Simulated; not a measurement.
**Al2O3: one candidate of a structure search**

Where does this trial cell of Al2O3 go when cell and atoms are let free?

Program: an electronic-structure code. Level of theory: DFT PBE, scalar-relativistic, plane waves, PAW. These are calculated values, not measurements.

**1. The system as given**

Symmetry: R3m, No. 160, trigonal system. The conventional cell has a = 3.002 Å, b = 3.002 Å, c = 17.300 Å, α = 90.00°, β = 90.00°, γ = 120.00°. Al (site symmetry 3m) has 6 O at 1.96 to 1.98 Å in its first shell of neighbours. Al (site symmetry 3m) has 5 O at 1.73 to 1.96 Å in its first shell of neighbours. O (site symmetry 3m) is surrounded by 3 Al at 1.73 Å. O (site symmetry 3m) has 4 Al at 1.92 to 1.98 Å in its first shell of neighbours. Around O (site symmetry 3m) lie 4 Al at 1.96 Å.

Coordinates:

```cif
data_structure
_symmetry_space_group_name_H-M 'P 1'
_symmetry_Int_Tables_number 1
_cell_length_a 6.0215
_cell_length_b 6.0215
_cell_length_c 6.0215
_cell_angle_alpha 28.866
_cell_angle_beta 28.866
_cell_angle_gamma 28.866
_cell_volume 45.00
loop_
_atom_site_label
_atom_site_type_symbol
_atom_site_fract_x
_atom_site_fract_y
_atom_site_fract_z
_atom_site_occupancy
Al1 Al 0.80706 0.80706 0.80706 1
Al2 Al 0.30674 0.30674 0.30674 1
O1 O 0.97183 0.97183 0.97183 1
O2 O 0.41788 0.41788 0.41788 1
O3 O 0.19349 0.19349 0.19349 1
```

The start is a polymorph listed in a database, not an invented cell.

**2. A first look at the guess**

Input file input.yaml:

```yaml
crystal:
  lattice:
    - [1.50084326, 0.86651226, 5.76671362]
    - [-1.50084326, 0.86651226, 5.76671362]
    - [0.0, -1.73302452, 5.76671362]
  atoms:
    - { symbol: Al, position: [0.80706125, 0.80706125, 0.80706125] }
    - { symbol: Al, position: [0.3067396, 0.3067396, 0.3067396] }
    - { symbol: O, position: [0.97182739, 0.97182739, 0.97182739] }
    - { symbol: O, position: [0.41787586, 0.41787586, 0.41787586] }
    - { symbol: O, position: [0.19349481, 0.19349481, 0.19349481] }
basis:
  ecutwfc: 420
kpoints:
  mp_grid: { grid: [6, 6, 6] }
hamiltonian:
  xc: pbe
scf:
  occupations: { method: gaussian, width: 0.1 }
  lower_state_search: "off"
output:
  forces: true
  stress: true
  eigenvalues: true
```

Command:

```bash
dft run input.yaml --threads 1 --pin off --max-ram 2560MiB --backend cpu --events-out ev --progress --plain --runs-dir out
```

The session goes on with these runs: coarse relaxation; final relaxation.

What does the calculation give? Wanted: conventional cell; volume; energy over the elements; gap on the mesh.

The runs gave:

| quantity | value |
| --- | --- |
| symmetry at the end (tolerance 0.02 Å) | space group R3m (No. 160) |
| conventional cell | a = 3.035 Å, b = 3.035 Å, c = 17.506 Å, α = 90.00°, β = 90.00°, γ = 120.00° |
| volume | 9.31 Å³/atom |
| energy over the elements (uncorrected; H, N, O, F and Cl as molecules) | -2.89 eV/atom |
| gap on the mesh | 4.01 eV |

In words: The space group R3m (No. 160) is kept, and the volume per atom grows by 3.4 % from the first guess. It lies below the elements, which doesn't yet make it stable: competing phases were not computed in this session. No finished test with a distortion of lower symmetry is shown, so the end may be a saddle point.

Wall time of the runs with 5 atoms in the input, where recorded: PBE single point, 4.6 s; PBE cell relaxation (2 runs), 34 to 67 s each. They ran on one thread of Intel Xeon at 2.5 GHz (Skylake/Cascade Lake). Each time covers all that its run computed. The hosts were shared, so the times are rough. The program was a development build.
